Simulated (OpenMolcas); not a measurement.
# Tc³⁺ among point charges: CASSCF and CASPT2 levels and susceptibility, part 2 of 2

Aim: the splitting of the states of Tc³⁺ in the field of 3 point charges, its lowest levels with spin-orbit coupling and its magnetic susceptibility.

OpenMolcas 26.06; ANO-RCC-VDZP, DKH2, active space 4 electrons in 5 orbitals (4d), orbitals: per spin and parity. Surroundings: 3 point charges of -1 e arranged as a planar triangle (D3h), 1.92 Å from the ion. Earlier steps stand in the parts before.

## 7. CASPT2: IPEA 0.25, imaginary shift 0.1 (closed shells correlated: 4s 4p)

File a.inp:

```
>>> COPY JOB001 $Project.JobIph
&CASPT2
Multistate=5 1 2 3 4 5
NoMult
Frozen=14
IPEA=0.25
Imaginary=0.1
MaxIter=60
WThr=0.0 0.3 0.05
PrWF=0.5
NoMix
>>> COPY JOB002 $Project.JobIph
&CASPT2
Multistate=45 1 2 3 4 5 6 7 8 9 10 11 12 13 14 15 16 17 18 19 20 21 22
23 24 25 26 27 28 29 30 31 32 33 34 35 36 37 38 39 40 41 42 43 44 45
NoMult
Frozen=14
IPEA=0.25
Imaginary=0.1
MaxIter=60
WThr=0.0 0.3 0.05
PrWF=0.5
NoMix
>>> COPY JOB003 $Project.JobIph
&CASPT2
Multistate=50 1 2 3 4 5 6 7 8 9 10 11 12 13 14 15 16 17 18 19 20 21 22
23 24 25 26 27 28 29 30 31 32 33 34 35 36 37 38 39 40 41 42 43 44 45 46
47 48 49 50
NoMult
Frozen=14
IPEA=0.25
Imaginary=0.1
MaxIter=60
WThr=0.0 0.3 0.05
PrWF=0.5
NoMix
```

Output:

```text
Orbital specifications:
      -----------------------

      Symmetry species                           1
                                                 a
      Frozen orbitals                           14
      Inactive orbitals                          4
      Active orbitals                            5
      Secondary orbitals                        20
      Deleted orbitals                           0
      Number of basis functions                 43
Type of calculation                        SS-CASPT2
      Fock operator                              state-specific
      IPEA shift                                 0.25
      Real shift                                 0.00
      Imaginary shift                            0.10
      The input orbitals will be transformed to quasi-canonical
Reference energy:       -4283.2066324531
      E2 (Non-variational):      -0.2143418399
      Shift correction:          -0.0001244209
      E2 (Variational):          -0.2144662608
      Total energy:           -4283.4210987139
      Residual norm:              0.0000004769
      Reference weight:           0.95296
      Contributions to the CASPT2 correlation energy
      Active & Virtual Only:         -0.0310139417
      One Inactive Excited:          -0.1050466789
      Two Inactive Excited:          -0.0782812194
Reference energy:       -4283.2066324482
      E2 (Non-variational):      -0.2132855826
      Shift correction:          -0.0001212762
      E2 (Variational):          -0.2134068588
      Total energy:           -4283.4200393070
      Residual norm:              0.0000003553
      Reference weight:           0.95353
      Contributions to the CASPT2 correlation energy
      Active & Virtual Only:         -0.0305043029
      One Inactive Excited:          -0.1045240179
      Two Inactive Excited:          -0.0782572618
::    CASPT2 Root  1     Total energy:  -4283.42109871
::    CASPT2 Root  2     Total energy:  -4283.42003931
::    CASPT2 Root  3     Total energy:  -4283.38226611
::    CASPT2 Root  4     Total energy:  -4283.38226622
::    CASPT2 Root  5     Total energy:  -4283.37598058
Orbital specifications:
      -----------------------

      Symmetry species                           1
                                                 a
      Frozen orbitals                           14
      Inactive orbitals                          4
      Active orbitals                            5
      Secondary orbitals                        20
      Deleted orbitals                           0
      Number of basis functions                 43
Type of calculation                        SS-CASPT2
      Fock operator                              state-specific
      IPEA shift                                 0.25
      Real shift                                 0.00
      Imaginary shift                            0.10
      The input orbitals will be transformed to quasi-canonical
Reference energy:       -4283.1224983978
      E2 (Non-variational):      -0.2199738174
      Shift correction:          -0.0001799605
      E2 (Variational):          -0.2201537779
      Total energy:           -4283.3426521756
      Residual norm:              0.0000002430
      Reference weight:           0.95013
      Contributions to the CASPT2 correlation energy
      Active & Virtual Only:         -0.0330446063
      One Inactive Excited:          -0.1083243891
      Two Inactive Excited:          -0.0786048220
Reference energy:       -4283.1224983971
      E2 (Non-variational):      -0.2199744632
      Shift correction:          -0.0001799819
      E2 (Variational):          -0.2201544450
      Total energy:           -4283.3426528422
      Residual norm:              0.0000002431
      Reference weight:           0.95013
      Contributions to the CASPT2 correlation energy
      Active & Virtual Only:         -0.0330454347
      One Inactive Excited:          -0.1083242489
      Two Inactive Excited:          -0.0786047796
::    CASPT2 Root  1     Total energy:  -4283.34265218
::    CASPT2 Root  2     Total energy:  -4283.34265284
::    CASPT2 Root  3     Total energy:  -4283.34197338
::    CASPT2 Root  4     Total energy:  -4283.34194406
::    CASPT2 Root  5     Total energy:  -4283.34115712
::    CASPT2 Root  6     Total energy:  -4283.34001782
::    CASPT2 Root  7     Total energy:  -4283.33984741
::    CASPT2 Root  8     Total energy:  -4283.33885192
::    CASPT2 Root  9     Total energy:  -4283.33882161
::    CASPT2 Root 10     Total energy:  -4283.33224823
::    CASPT2 Root 11     Total energy:  -4283.33225288
::    CASPT2 Root 12     Total energy:  -4283.32988586
::    CASPT2 Root 13     Total energy:  -4283.32991670
::    CASPT2 Root 14     Total energy:  -4283.33003369
::    CASPT2 Root 15     Total energy:  -4283.32634140
::    CASPT2 Root 16     Total energy:  -4283.32621648
::    CASPT2 Root 17     Total energy:  -4283.32193118
::    CASPT2 Root 18     Total energy:  -4283.32192881
::    CASPT2 Root 19     Total energy:  -4283.32340669
::    CASPT2 Root 20     Total energy:  -4283.30919473
::    CASPT2 Root 21     Total energy:  -4283.30919537
::    CASPT2 Root 22     Total energy:  -4283.30918483
::    CASPT2 Root 23     Total energy:  -4283.30922889
::    CASPT2 Root 24     Total energy:  -4283.30761984
::    CASPT2 Root 25     Total energy:  -4283.30374883
::    CASPT2 Root 26     Total energy:  -4283.30374825
::    CASPT2 Root 27     Total energy:  -4283.29398338
::    CASPT2 Root 28     Total energy:  -4283.29380769
::    CASPT2 Root 29     Total energy:  -4283.29428650
::    CASPT2 Root 30     Total energy:  -4283.29414719
Orbital specifications:
      -----------------------

      Symmetry species                           1
                                                 a
      Frozen orbitals                           14
      Inactive orbitals                          4
      Active orbitals                            5
      Secondary orbitals                        20
      Deleted orbitals                           0
      Number of basis functions                 43
Type of calculation                        SS-CASPT2
      Fock operator                              state-specific
      IPEA shift                                 0.25
      Real shift                                 0.00
      Imaginary shift                            0.10
      The input orbitals will be transformed to quasi-canonical
Reference energy:       -4283.0931684104
      E2 (Non-variational):      -0.2187837709
      Shift correction:          -0.0001334214
      E2 (Variational):          -0.2189171923
      Total energy:           -4283.3120856027
      Residual norm:              0.0000001009
      Reference weight:           0.95152
      Contributions to the CASPT2 correlation energy
      Active & Virtual Only:         -0.0289397404
      One Inactive Excited:          -0.1155687800
      Two Inactive Excited:          -0.0742752505
Reference energy:       -4283.0904526708
      E2 (Non-variational):      -0.2202805022
      Shift correction:          -0.0001446023
      E2 (Variational):          -0.2204251045
      Total energy:           -4283.3108777753
      Residual norm:              0.0000001330
      Reference weight:           0.95064
      Contributions to the CASPT2 correlation energy
      Active & Virtual Only:         -0.0290573635
      One Inactive Excited:          -0.1172494197
      Two Inactive Excited:          -0.0739737190
::    CASPT2 Root  1     Total energy:  -4283.31208560
::    CASPT2 Root  2     Total energy:  -4283.31087778
::    CASPT2 Root  3     Total energy:  -4283.31087371
::    CASPT2 Root  4     Total energy:  -4283.30537347
::    CASPT2 Root  5     Total energy:  -4283.30541697
::    CASPT2 Root  6     Total energy:  -4283.30234733
::    CASPT2 Root  7     Total energy:  -4283.30229297
::    CASPT2 Root  8     Total energy:  -4283.30335496
::    CASPT2 Root  9     Total energy:  -4283.30339548
::    CASPT2 Root 10     Total energy:  -4283.30619648
::    CASPT2 Root 11     Total energy:  -4283.29454909
::    CASPT2 Root 12     Total energy:  -4283.29438134
::    CASPT2 Root 13     Total energy:  -4283.29332358
::    CASPT2 Root 14     Total energy:  -4283.29323101
::    CASPT2 Root 15     Total energy:  -4283.28803046
::    CASPT2 Root 16     Total energy:  -4283.28792319
::    CASPT2 Root 17     Total energy:  -4283.27365516
::    CASPT2 Root 18     Total energy:  -4283.27378737
::    CASPT2 Root 19     Total energy:  -4283.27180587
::    CASPT2 Root 20     Total energy:  -4283.27180594
::    CASPT2 Root 21     Total energy:  -4283.26507373
::    CASPT2 Root 22     Total energy:  -4283.26469971
::    CASPT2 Root 23     Total energy:  -4283.27423241
::    CASPT2 Root 24     Total energy:  -4283.26825182
::    CASPT2 Root 25     Total energy:  -4283.26827325
::    CASPT2 Root 26     Total energy:  -4283.26896773
::    CASPT2 Root 27     Total energy:  -4283.26821955
::    CASPT2 Root 28     Total energy:  -4283.26827479
::    CASPT2 Root 29     Total energy:  -4283.25479490
::    CASPT2 Root 30     Total energy:  -4283.25259074
```

This run: 5.6 s of run time, 1 thread, shared host.

SS-CASPT2: lowest energy less the reference's lowest, -0.2139 hartree; reference weights 0.940 to 0.954.

States without spin-orbit coupling:

```csv
state,degeneracy,E (cm-1),free-ion L (%)
5E,2,0,D (100)
5E,2,8407,D (100)
5A1,1,9786,D (100)
3E,2,17101,H (59)
3A2,1,17250,H (70)
3A1,1,17256,H (70)
3A2,1,17429,H (74)
3E,2,17698,H (74)
3E,2,17938,H (64)
3E,2,19384,G (25)
3A2,1,19870,P (89)
3E,2,19899,F (71)
3A2,1,20681,F (91)
3A1,1,20708,F (91)
3A1,1,21325,G (74)
3E,2,21649,P (46)
1A1,1,23809,I (89)
1E,2,24075,I (92)
3E,2,24441,G (62)
3E,2,24444,H (100)
3A2,1,24789,F (73)
1A1,1,25102,D (51)
1E,2,25278,I (90)
3E,2,25639,F (46)
```

With spin-orbit coupling:

```tsv
E (cm-1)	Degeneracy	Label	2S+1	g
0	1	A1	5	
8	1	A2	5	
550	2	E	5	
1080	2	E	5	0.00 0.00 3.99
1600	1	A1	5	
1600	1	A2	5	
2110	2	E	5	0.00 0.00 11.98
8630	1	A1	5	
8670	2	E	5	0.00 0.00 5.09
9290	1	A2	5	
9340	2	E	5	0.00 0.00 3.03
9510	2	E	5	0.00 0.00 6.28
10010	2		5	0.00 0.00 9.98
11100	2	E	5	0.00 0.00 7.68
11250	2	E	5	0.00 0.00 3.84
11300	1	A1	5	
17040	1	A1	3	
17160	2	E	3	0.00 0.00 2.21
17580	2	E	3	0.00 0.00 0.96
17840	1	A2	3	
17850	1	A1	3	
17850	1	A2	3	
18150	2	E	3	0.00 0.00 1.99
18240	2	E	3	0.00 0.00 5.41
```

Powder χT (cm³ K/mol): 0.17 at 2 K, 0.36 at 5 K, 0.47 at 10 K, 0.53 at 20 K, 0.62 at 50 K, 0.74 at 100 K, 0.86 at 150 K, 0.97 at 200 K, 1.07 at 250 K, 1.16 at 300 K.

## 8. The methods side by side

A. CASSCF
B. SS-CASPT2, IPEA 0.25, imaginary shift 0.1 (closed shells correlated: 4s 4p)

```csv
method,ground state,first state of that spin (cm-1),first gap with spin-orbit (cm-1),χT at 300 K
A,5E,5E 8293,6.5,1.17
B,5E,5E 8407,8.3,1.16
```

## 9. What came out

The summary covers parts 1 to 2.

| quantity | value |
| --- | --- |
| method | SS-CASPT2, IPEA 0.25, imaginary shift 0.1 (closed shells correlated: 4s 4p) |
| spin-free ground state | 5E, 2-fold in its orbital part |
| first state of the same spin within the active space | 5E at 8410 cm⁻¹ |
| lowest level | 1-fold A1 |
| next level | 8.3 cm⁻¹ |
| χT at 300 K | 1.16 cm³ K/mol |
| effective moment at 300 K | 3.05 μB |

Cost by method:

```csv
method,time of its own steps,time with the reference
A. CASSCF,18 s,18 s
"B. SS-CASPT2, IPEA 0.25, imaginary shift 0.1, +4s 4p",5.6 s,24 s
```

Times are of one thread on a shared host.

What this shows: The spin-free ground state (5E) comes to 100 % from free-ion D terms and keeps the highest spin of the shell. χT at 300 K is 1.16, against 3.01 cm³ K/mol for the spin alone, so spin-orbit coupling lowers it. An active space of the d shell alone favours high spin; real ions in strong fields can be low spin. CASPT2 does not keep the components of a term degenerate, and the means are used. The field of point charges can differ much from that of real complexes. With metal d orbitals alone active, the gaps between spin states are rough; where two lie within a few thousand cm-1, their order is open. This is an electrostatic model: the charges have no orbitals.

Run times: of two timed runs behind this, the shorter took 5.6 s of wall time and the longer 18 s, on one thread (processor not recorded).
